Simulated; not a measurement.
# C with one C vacancy: a line through a two-coordinate scan

One line of a two-coordinate grid on C with one C vacancy (15 atoms in the cell): shift of C13 across the path, along a normal is varied, at path of C13 from its site (0) to the vacancy (1), 1.542 Å = 0.375.

A COD entry behind a cell of this session may itself be a prediction, so a difference from it is no test against experiment.

Program: an electronic-structure code. Level of theory: DFT PBE, scalar-relativistic, plane waves, PAW. These are calculated values, not measurements.

17 further runs of the same task are left out: 17 set aside as unsound or not needed.

### Step 1. The starting structure

The structure is triclinic, space group P1 (No. 1). The conventional cell has a = 4.877 Å, b = 4.877 Å, c = 5.023 Å, α = 104.92°, β = 104.92°, γ = 118.00°. Around C (site symmetry 1) lie 4 C at 1.54 to 1.57 Å. C (site symmetry 1) is surrounded by 4 C at 1.49 to 1.57 Å. C (site symmetry 1) has 4 C at 1.51 to 1.54 Å as nearest neighbours. C (site symmetry 1) has 3 C at 1.54 Å as nearest neighbours. Only part of the 15 independent sites is listed.

Structure file:

```cif
data_structure
_symmetry_space_group_name_H-M 'P1'
_symmetry_Int_Tables_number 1
_cell_length_a 4.8768
_cell_length_b 4.8768
_cell_length_c 5.0232
_cell_angle_alpha 104.922
_cell_angle_beta 104.922
_cell_angle_gamma 118.004
_cell_volume 91.35
loop_
_atom_site_label
_atom_site_type_symbol
_atom_site_symmetry_multiplicity
_atom_site_Wyckoff_symbol
_atom_site_fract_x
_atom_site_fract_y
_atom_site_fract_z
_atom_site_occupancy
C1 C 1 a 0.36470 0.30197 0.66667 1
C2 C 1 a 0.36470 0.30197 0.16667 1
C3 C 1 a 0.86470 0.80197 0.66667 1
C4 C 1 a 0.94803 0.38530 0.83333 1
C5 C 1 a 0.44803 0.88530 0.33333 1
C6 C 1 a 0.44803 0.88530 0.83333 1
C7 C 1 a 0.94803 0.38530 0.33333 1
C8 C 1 a 0.05197 0.61470 0.16667 1
C9 C 1 a 0.55197 0.11470 0.66667 1
C10 C 1 a 0.55197 0.11470 0.16667 1
C11 C 1 a 0.05197 0.61470 0.66667 1
C12 C 1 a 0.13530 0.19803 0.83333 1
C13 C 1 a 0.60663 0.68504 0.35417 1
C14 C 1 a 0.63530 0.69803 0.83333 1
C15 C 1 a 0.13530 0.19803 0.33333 1
```

### Step 2. What is varied

Atoms count from 1 in the order of the input.

An atom moved over a plane that holds its own site and a neighbouring vacancy.

- path of C13 from its site (0) to the vacancy (1), 1.542 Å: 11 values from −0.125 to 1.125
- shift of C13 across the path, along a normal: 9 values from −0.500 to 0.500 Å

Nothing else is relaxed (all other atoms held at the sites of the perfect crystal). Points are written as (first, second).

### Step 3. Grid point (0.375, −0.375 Å)

input.yaml

```yaml
crystal:
  lattice:
    - [-1.2557909805, -2.1750937819, -4.180323699]
    - [-1.2557909805, -2.1750937819, 4.180323699]
    - [-2.5115819609, 4.3501875638, 0.0]
  atoms:
    - { symbol: C, position: [0.3019679266, 0.36469874, 0.6666666667] }
    - { symbol: C, position: [0.8019679266, 0.86469874, 0.1666666667] }
    - { symbol: C, position: [0.8019679266, 0.86469874, 0.6666666667] }
    - { symbol: C, position: [0.88530126, 0.4480320734, 0.8333333333] }
    - { symbol: C, position: [0.88530126, 0.4480320734, 0.3333333333] }
    - { symbol: C, position: [0.38530126, 0.9480320734, 0.8333333333] }
    - { symbol: C, position: [0.38530126, 0.9480320734, 0.3333333333] }
    - { symbol: C, position: [0.11469874, 0.5519679266, 0.1666666667] }
    - { symbol: C, position: [0.11469874, 0.5519679266, 0.6666666667] }
    - { symbol: C, position: [0.61469874, 0.0519679266, 0.1666666667] }
    - { symbol: C, position: [0.61469874, 0.0519679266, 0.6666666667] }
    - { symbol: C, position: [0.6980320734, 0.63530126, 0.8333333333] }
    - { symbol: C, position: [0.5429809892, 0.5701167255, 0.3425967138] }
    - { symbol: C, position: [0.1980320734, 0.13530126, 0.8333333333] }
    - { symbol: C, position: [0.1980320734, 0.13530126, 0.3333333333] }
basis:
  ecutwfc: 420
kpoints:
  mp_grid: { grid: [6, 6, 6] }
hamiltonian:
  xc: pbe
  pseudopotentials: { kind: paw, paw: { folder: soft_1 } }
scf:
  occupations: { method: gaussian, width: 0.05 }
output:
  forces: true
  stress: true
  eigenvalues: true
```

Launch:

```sh
dft run input.yaml --threads 4 --pin off --max-ram 8192MiB --backend cpu --events-out ev --progress --plain --runs-dir out
```

Standard output (excerpt; [...] marks lines left out):

```text
Warning: RAYON_NUM_THREADS=4 ignored (pool sized by the plan → 4); use --threads N
[...]
Pseudopotentials: kind: paw
Pseudopotential: C, paw, valence charge 4, recommended cutoff 420 eV (normal), <dir>
Functional definition: PBE
[...]
Crystal: 15 atoms, lattice volume = 91.347 Å³
Basis set: ecut = 420 eV, 1787 PW (Γ), exchange–correlation on 72×72×72 points (8 copies of the dense FFT grid, shifted against one another)
Bands: 45, of which v1, the nominal top of the filled ones, is band 30 counted from 1 (29 counted from 0)
Symmetry: 1 space group operations
Space group: P1 (ITA 1), of the structure as read, at distance tolerance 4.5e-5 Å
k-points: 112 of 216 (time reversal used)
[...]
SCF iter   1: F=—  HF=-3755.443410 eV  |F-HF|=—  |Δ(HF+E_count)|=         —  Δρ=1.24e-1  dr2=1.09e1  ethr=3.10e-3  ⟨swp⟩=5.8  Hψ=20464  notcnv=0  defer=489
[...]
SCF iter   9: F=-3751.890580 eV  HF=-3751.890581 eV  |F-HF|=1.96e-8  |Δ(HF+E_count)|=   4.57e-9  Δρ=7.22e-6  dr2=6.87e-8  ethr=1.67e-10  ⟨swp⟩=11.9  Hψ=30528  notcnv=0
[...]
SCF converged after 9 iterations
Free energy (F): -3751.890580 eV
[...]
E sigma→0 (E₀):  -3751.889823 eV
Entropy (-TS):   -0.001514 eV (-0.101 meV/atom)
Fermi energy:    12.389272 eV
[...]
--- Forces (eV/Å), atoms counted from 1 ---
  atom   1  C     -0.93964702     0.71922272     0.20608152
  atom   2  C      0.60159189    -1.69748830     1.94963599
  atom   3  C     -0.77018006     2.50941048     2.08619974
  atom   4  C     -0.07042672    -0.17088266    -1.24981610
  atom   5  C      1.16176931     0.41091415    -2.44656202
  atom   6  C     -0.28554303     0.19792129     0.70146008
  atom   7  C      0.15854479    -0.27642799     1.06474056
  atom   8  C     -2.24899409     0.32094871     2.94408333
[...]
--- Stress (GPa, compression-positive) ---
      -14.699178     -16.794631     -15.609121
      -16.794631      -9.709203      -9.936127
      -15.609122      -9.936124       1.614702
  P = ⅓ Tr σ = -7.5979 GPa (-75.979 kbar)
--- Band table (eV; the first three rows and the last of 112) ---
[...]
```

Run time: 5.8 s. Hardware: 4 threads of Intel Xeon 6975P-C (Granite Rapids), shared host; peak memory 0.67 GiB.

### Step 4. Grid point (0.375, −0.250 Å)

Edit input.yaml of step 3 so:

```diff
@@ -18,3 +18,3 @@
     - { symbol: C, position: [0.6980320734, 0.63530126, 0.8333333333] }
-    - { symbol: C, position: [0.5429809892, 0.5701167255, 0.3425967138] }
+    - { symbol: C, position: [0.5451566656, 0.5580195887, 0.318675587] }
     - { symbol: C, position: [0.1980320734, 0.13530126, 0.8333333333] }
@@ -34 +34,5 @@
   eigenvalues: true
+  write_density: true
+  write_potential: true
+  elf: true
+  volumetric_format: npy
```

Launch:

```sh
dft run input.yaml --threads 4 --pin off --max-ram 8192MiB --backend cpu --events-out ev --progress --plain --runs-dir out
```

Standard output (excerpt; [...] marks lines left out):

```text
[...]
SCF converged after 9 iterations
Free energy (F): -3752.404569 eV
[...]
E sigma→0 (E₀):  -3752.403971 eV
Entropy (-TS):   -0.001197 eV (-0.080 meV/atom)
Fermi energy:    12.382732 eV
[...]
--- Forces (eV/Å), atoms counted from 1 ---
  atom   1  C     -0.83369815     0.37714996     0.20875908
  atom   2  C      0.97328364    -1.46738228     1.92573920
  atom   3  C     -0.12566144     2.21190158     1.80831753
  atom   4  C     -0.11317332    -0.10171797    -1.23075896
  atom   5  C      1.40028211     0.42241987    -2.21213426
  atom   6  C     -0.26766587     0.17927639     0.62958339
  atom   7  C      0.19204436    -0.18643751     0.79409121
  atom   8  C     -1.98405923     0.19141003     3.11885999
[...]
--- Stress (GPa, compression-positive) ---
      -18.803392     -15.804926     -15.018727
      -15.804926     -10.805537      -9.723753
      -15.018728      -9.723749       0.684734
  P = ⅓ Tr σ = -9.6414 GPa (-96.414 kbar)
--- Band table (eV; the first three rows and the last of 112) ---
[...]
```

It took 8.8 s on 4 threads of Intel Xeon 6975P-C (Granite Rapids), shared host; peak memory 0.68 GiB.

Density in a lattice plane of the grid's cell (edges 4.88 and 4.88 Å, at 0.319 of the third edge), which holds C.

Ten even steps from ' ' (0.15 e/Å³) to '@' (1.78 e/Å³):
```
==--------==**%%@@%%@@@@##==::........::--======
::......::==**%%@@@@%%**--::..    ..::----==----
        ::==**@@@@%%++--..        ..::::--::::..
        ::==**####++::..      ....::::::....    
      ..::==++++==::..    ..::::--::::....      
  ....::--======::......::--==++==--::..        
::::----======--::..::--++######++--::..    ....
==++++====----::..::--**%%%%%%##++--::..::::--==
##**++==--::::....::++##%%##%%##++--::--==**##%%
%%**==--::........--++##%%%%##++==----++##%%@@@@
**==::..      ....--++**##**++--::--++##%%%%@@%%
--..          ..::----==----::..::--**%%@@@@%%**
..          ..::::::::::....  ..::--**@@@@%%++--
        ..::------::....      ..::==**####++--..
    ..::==++**++==::..        ..::==++++==::..  
  ..--++##%%%%##++--..      ..::--======::..    
..--**%%@@%%%%%%++--::::::::--======--::....    
--++%%@@%%@@@@%%**++========++====--::::......::
++##%%%%%%@@@@%%##########**++==--::::....::::--
++**********##%%@@@@@@@@%%**==--::....::::--==++
```
Columns run along the first of these edges and rows up along the second, over one cell in 24 and 20 even steps from the bottom left corner. Atoms in the plane (fractional): C at (0.89, 0.45), C at (0.39, 0.95), C at (0.55, 0.56), C at (0.20, 0.14).

ELF in the same plane.

Values, 12 rows by 12 columns:
```
0.71 0.42 0.57 0.66 0.12 0.20 0.59 0.29 0.22 0.51 0.64 0.75
0.22 0.12 0.45 0.73 0.67 0.52 0.19 0.08 0.32 0.61 0.67 0.55
0.09 0.20 0.58 0.82 0.71 0.28 0.18 0.47 0.64 0.58 0.36 0.13
0.51 0.55 0.59 0.64 0.50 0.43 0.66 0.59 0.62 0.46 0.24 0.35
0.80 0.79 0.62 0.57 0.55 0.72 0.35 0.13 0.58 0.60 0.68 0.71
0.75 0.77 0.56 0.41 0.55 0.66 0.30 0.54 0.79 0.80 0.55 0.29
0.59 0.42 0.18 0.21 0.54 0.76 0.75 0.72 0.65 0.67 0.14 0.18
0.25 0.07 0.21 0.53 0.69 0.63 0.41 0.23 0.48 0.74 0.67 0.53
0.06 0.29 0.63 0.66 0.71 0.42 0.10 0.16 0.57 0.83 0.75 0.29
0.29 0.66 0.24 0.24 0.73 0.51 0.34 0.52 0.61 0.63 0.43 0.14
0.74 0.69 0.11 0.69 0.89 0.66 0.74 0.81 0.59 0.50 0.43 0.40
0.86 0.70 0.65 0.90 0.66 0.24 0.76 0.75 0.45 0.50 0.55 0.68
```
Columns run along the first of these edges and rows up along the second, over one cell in 12 and 12 even steps from the bottom left corner. Atoms in the plane (fractional): C at (0.89, 0.45), C at (0.39, 0.95), C at (0.55, 0.56), C at (0.20, 0.14).

Both are smooth fields of the valence electrons: close to the nuclei they are not physical.

Outside the cores ELF peaks at 0.94 on the C–C line, 0.8 Å from C; 0.80 beside C, off the lines to its neighbours, 0.7 Å from C; 0.80 in the shell around C, 0.6 Å from C.

### Step 5. The run at (0.375, −0.125 Å)

Edit input.yaml of step 4 so:

```diff
@@ -18,3 +18,3 @@
     - { symbol: C, position: [0.6980320734, 0.63530126, 0.8333333333] }
-    - { symbol: C, position: [0.5451566656, 0.5580195887, 0.318675587] }
+    - { symbol: C, position: [0.547332342, 0.5459224518, 0.2947544602] }
     - { symbol: C, position: [0.1980320734, 0.13530126, 0.8333333333] }
```

Launch:

```sh
dft run input.yaml --threads 4 --pin off --max-ram 8192MiB --backend cpu --events-out ev --progress --plain --runs-dir out
```

Standard output:

```text
[... 31 lines left out ...]
SCF 1 converged in 9 iterations: F = -3752.676065 eV  dr2 = 3.96e-8
SCF converged after 9 iterations
Free energy (F): -3752.676065 eV
Harris-Foulkes:  -3752.676065 eV  (|F-HF|=6.73e-9)
Internal energy: -3752.674965 eV  (E = F + TS)
E sigma→0 (E₀):  -3752.675515 eV
Entropy (-TS):   -0.001100 eV (-0.073 meV/atom)
Fermi energy:    12.386258 eV
--- Per-component energies (eV) ---
  E_band       = 215.967245
  E_kinetic    = 1310.634011
  E_local      = -890.429058  (includes V_loc(G=0)·N_el)
  E_nonlocal   = 346.904930
  E_hartree    = 215.521309
  E_xc         = -705.951795
  E_vxc        = -871.098989  (∫ρ·V_xc dr)
  E_paw        = -1495.845936  (= ΣΔE_a)
  E_vpaw       = -111.085929  (= ΣTr[D̂ρ^β])
  E_aug_tail   = 0.000289  (compensation charges beyond the density's cutoff)
  E_ewald      = -2533.508717
  E_smearing   = -0.001100  (= −TS)
  E_closure    = 0.000000  (closes the sum)
  Σ components = -3752.676065   (vs F -3752.676065, Δ=0.00e0)
--- Forces (eV/Å), atoms counted from 1 ---
  atom   1  C     -0.65671096     0.03887137     0.20427255
  atom   2  C      1.30615846    -1.31700296     1.83721210
  atom   3  C     -0.08668912     1.97072017     1.58410180
  atom   4  C     -0.16225416    -0.04154629    -1.21795382
  atom   5  C      1.68965156     0.34926503    -2.00113615
  atom   6  C     -0.20934526     0.16234370     0.52438781
  atom   7  C      0.23445564    -0.13666073     0.53655698
  atom   8  C     -1.72629411     0.12471594     3.32015305
  atom   9  C      0.25001983     0.02680434     0.94238981
  atom  10  C     -0.27077264    -0.21221710    -0.58910498
  atom  11  C     -0.36408662    -0.03904485     0.27229558
  atom  12  C     -0.53163941     0.60398610     0.28744686
  atom  13  C     -2.01928116    -2.64561650    -1.62720898
  atom  14  C      3.26766383    -2.05860710    -1.95188517
  atom  15  C     -0.72083231     3.17396881    -2.12153702
  max |Σ_I F_I| component: 4.36e-5 eV/Å
--- Stress (GPa, compression-positive) ---
      -21.848724     -14.938468     -14.440937
      -14.938468     -10.647269      -9.119279
      -14.440937      -9.119275       0.133132
  P = ⅓ Tr σ = -10.7876 GPa (-107.876 kbar)
--- Band table (eV; the first three rows and the last of 112) ---
  k-point 0: bands = ["-8.6872", "-3.6838", "-3.0741", "-2.4618", "-2.3251", "-2.1735", "-1.4909", "-0.9058", "-0.3901", "-0.2204", "-0.2008", "0.3529", "1.6683", "2.2653", "3.9932", "4.4928", "6.5295", "7.0385", "7.4358", "7.4676", "7.6875", "7.8143", "8.3930", "9.1448", "9.4382", "9.6892", "10.1879", "10.8317", "11.2886", "14.4955", "15.2283", "15.5075", "16.2564", "16.7632", "17.6387", "18.0274", "18.0989", "18.3685", "18.5573", "18.6155", "19.1333", "19.2250", "19.4494", "20.3674", "20.6338"]
  k-point 1: bands = ["-8.5240", "-4.6020", "-3.1082", "-2.6704", "-2.5585", "-1.9520", "-1.4375", "-0.5858", "0.0013", "0.2059", "0.3300", "0.5717", "1.3641", "2.5758", "3.7907", "5.1308", "6.6033", "6.7540", "6.8228", "7.4092", "7.5756", "7.7352", "8.1008", "8.7718", "9.3444", "9.6417", "10.0719", "10.2885", "11.0570", "13.9548", "14.7088", "15.4543", "16.3245", "16.9116", "17.8662", "18.4148", "18.5461", "18.7270", "19.1039", "19.2024", "19.5427", "19.6322", "19.7726", "20.7121", "20.8993"]
  k-point 2: bands = ["-8.0512", "-5.9243", "-2.9823", "-2.9213", "-2.7712", "-2.2220", "-1.6223", "-0.2609", "0.0367", "1.0995", "1.2786", "1.4938", "2.1849", "2.9482", "3.9524", "5.4152", "5.4586", "5.9874", "6.4877", "6.9967", "7.2226", "7.5831", "8.1420", "8.3954", "8.9163", "9.1555", "9.7084", "10.2905", "10.7439", "12.3625", "14.2664", "15.2973", "16.4491", "17.1230", "17.9645", "19.0341", "19.2795", "19.4940", "19.5822", "19.8106", "20.2659", "21.0944", "21.2014", "21.4521", "21.7931"]
  k-point 111: bands = ["-6.0433", "-5.8213", "-5.6792", "-4.9097", "-4.0097", "-3.4656", "0.3887", "0.4825", "1.0880", "1.7789", "3.1865", "3.4604", "3.8712", "4.2153", "5.1325", "5.2607", "5.4436", "5.8429", "5.9526", "6.7804", "6.9081", "7.0329", "7.3080", "7.7290", "8.2001", "8.6094", "8.6640", "8.9789", "9.3455", "10.5657", "10.9242", "14.5391", "16.5880", "17.5516", "17.8656", "18.3213", "18.8948", "19.1110", "20.1838", "21.2250", "22.0555", "22.1827", "22.2568", "22.3219", "22.8611"]
```

Wall time 7.3 s (4 threads of Intel Xeon 6975P-C (Granite Rapids), shared host); peak memory 0.67 GiB.

Density in a lattice plane of the grid's cell (edges 4.88 and 4.88 Å, at 0.667 of the third edge), which holds C.

Values in e/Å³, 12 rows by 12 columns:
```
0.80 0.42 0.37 0.50 0.72 0.96 1.12 1.16 1.34 1.76 1.66 1.61
0.34 0.24 0.42 0.71 0.74 0.54 0.42 0.55 1.15 1.62 1.62 0.95
0.17 0.34 0.78 0.95 0.54 0.23 0.19 0.42 1.11 1.56 0.95 0.32
0.32 0.93 1.54 1.12 0.43 0.19 0.23 0.54 0.95 0.81 0.35 0.17
0.94 1.60 1.66 1.16 0.55 0.43 0.54 0.73 0.71 0.43 0.25 0.35
1.57 1.65 1.73 1.34 1.15 1.11 0.94 0.71 0.49 0.37 0.43 0.80
1.12 1.15 1.34 1.72 1.64 1.54 0.79 0.42 0.36 0.49 0.71 0.95
0.42 0.54 1.14 1.67 1.60 0.95 0.35 0.24 0.42 0.71 0.74 0.54
0.18 0.41 1.10 1.56 0.96 0.34 0.18 0.35 0.79 0.95 0.54 0.23
0.22 0.52 0.94 0.80 0.36 0.18 0.33 0.94 1.55 1.11 0.42 0.18
0.53 0.72 0.70 0.43 0.26 0.36 0.95 1.59 1.64 1.15 0.54 0.41
0.97 0.71 0.49 0.38 0.44 0.82 1.58 1.69 1.77 1.33 1.14 1.13
```
Columns run along the first of these edges and rows up along the second, over one cell in 12 and 12 even steps from the bottom left corner. Atoms in the plane (fractional): C at (0.30, 0.36), C at (0.80, 0.86), C at (0.11, 0.55), C at (0.61, 0.05).

ELF in the same plane.

Values, 12 rows by 12 columns:
```
0.80 0.41 0.39 0.46 0.56 0.79 0.70 0.68 0.89 0.66 0.15 0.77
0.35 0.14 0.38 0.57 0.56 0.51 0.39 0.53 0.64 0.17 0.21 0.66
0.05 0.26 0.69 0.78 0.50 0.15 0.09 0.35 0.67 0.68 0.61 0.28
0.22 0.53 0.66 0.70 0.39 0.09 0.14 0.47 0.76 0.70 0.30 0.06
0.57 0.18 0.16 0.66 0.54 0.38 0.49 0.54 0.54 0.38 0.15 0.28
0.69 0.17 0.64 0.89 0.65 0.70 0.78 0.56 0.43 0.37 0.37 0.70
0.70 0.64 0.90 0.64 0.17 0.67 0.70 0.38 0.36 0.42 0.56 0.79
0.37 0.54 0.66 0.18 0.20 0.55 0.28 0.14 0.38 0.58 0.58 0.51
0.08 0.37 0.69 0.68 0.57 0.24 0.06 0.28 0.70 0.78 0.51 0.14
0.12 0.47 0.77 0.70 0.29 0.06 0.23 0.54 0.68 0.70 0.37 0.08
0.49 0.53 0.52 0.37 0.16 0.28 0.55 0.18 0.14 0.65 0.54 0.37
0.83 0.58 0.44 0.40 0.39 0.70 0.66 0.16 0.67 0.91 0.68 0.74
```
Columns run along the first of these edges and rows up along the second, over one cell in 12 and 12 even steps from the bottom left corner. Atoms in the plane (fractional): C at (0.30, 0.36), C at (0.80, 0.86), C at (0.11, 0.55), C at (0.61, 0.05).

Both are smooth fields of the valence electrons: close to the nuclei they are not physical.

Outside the cores ELF peaks at 0.94 on the C–C line, 0.8 Å from C; 0.78 in the shell around C, 0.6 Å from C.

### Step 6. Grid point (0.375, 0.000 Å)

Edit input.yaml of step 5 so:

```diff
@@ -18,3 +18,3 @@
     - { symbol: C, position: [0.6980320734, 0.63530126, 0.8333333333] }
-    - { symbol: C, position: [0.547332342, 0.5459224518, 0.2947544602] }
+    - { symbol: C, position: [0.5495080183, 0.533825315, 0.2708333333] }
     - { symbol: C, position: [0.1980320734, 0.13530126, 0.8333333333] }
```

Launch:

```sh
dft run input.yaml --threads 4 --pin off --max-ram 8192MiB --backend cpu --events-out ev --progress --plain --runs-dir out
```

Standard output (excerpt; [...] marks lines left out):

```text
Warning: RAYON_NUM_THREADS=4 ignored (pool sized by the plan → 4); use --threads N
[...]
[... 3 set-up lines as earlier in the session ...]
[...]
Crystal: 15 atoms, lattice volume = 91.347 Å³
Basis set: ecut = 420 eV, 1787 PW (Γ), exchange–correlation on 72×72×72 points (8 copies of the dense FFT grid, shifted against one another)
Bands: 45, of which v1, the nominal top of the filled ones, is band 30 counted from 1 (29 counted from 0)
[... 2 set-up lines as earlier in the session ...]
k-points: 112 of 216 (time reversal used)
[...]
SCF iter   1: F=—  HF=-3756.302567 eV  |F-HF|=—  |Δ(HF+E_count)|=         —  Δρ=1.23e-1  dr2=1.10e1  ethr=3.10e-3  ⟨swp⟩=5.7  Hψ=20592  notcnv=0  defer=442
[...]
SCF iter   9: F=-3752.758813 eV  HF=-3752.758813 eV  |F-HF|=5.79e-9  |Δ(HF+E_count)|=   3.98e-8  Δρ=5.78e-6  dr2=3.95e-8  ethr=1.67e-10  ⟨swp⟩=17.3  Hψ=39785  notcnv=0
[...]
SCF converged after 9 iterations
Free energy (F): -3752.758813 eV
[...]
E sigma→0 (E₀):  -3752.758228 eV
Entropy (-TS):   -0.001169 eV (-0.078 meV/atom)
Fermi energy:    12.389190 eV
[...]
--- Forces (eV/Å), atoms counted from 1 ---
  atom   1  C     -0.41406476    -0.29252204     0.19114664
  atom   2  C      1.60012999    -1.22076491     1.70927930
  atom   3  C     -0.45185569     1.84386618     1.45195035
  atom   4  C     -0.21363615     0.01006232    -1.20536719
  atom   5  C      2.00422253     0.19544584    -1.81319871
  atom   6  C     -0.10885589     0.14665435     0.38317845
  atom   7  C      0.28017978    -0.12176253     0.30511510
  atom   8  C     -1.48068337     0.14280047     3.51115375
[...]
--- Stress (GPa, compression-positive) ---
      -24.039815     -14.547459     -13.914900
      -14.547459      -9.406564      -8.047707
      -13.914900      -8.047704      -0.008853
  P = ⅓ Tr σ = -11.1517 GPa (-111.517 kbar)
--- Band table (eV; the first three rows and the last of 112) ---
[...]
```

It took 8.7 s on 4 threads of Intel Xeon 6975P-C (Granite Rapids), shared host; peak memory 0.68 GiB.

(Part 1 of 2 ends here.)
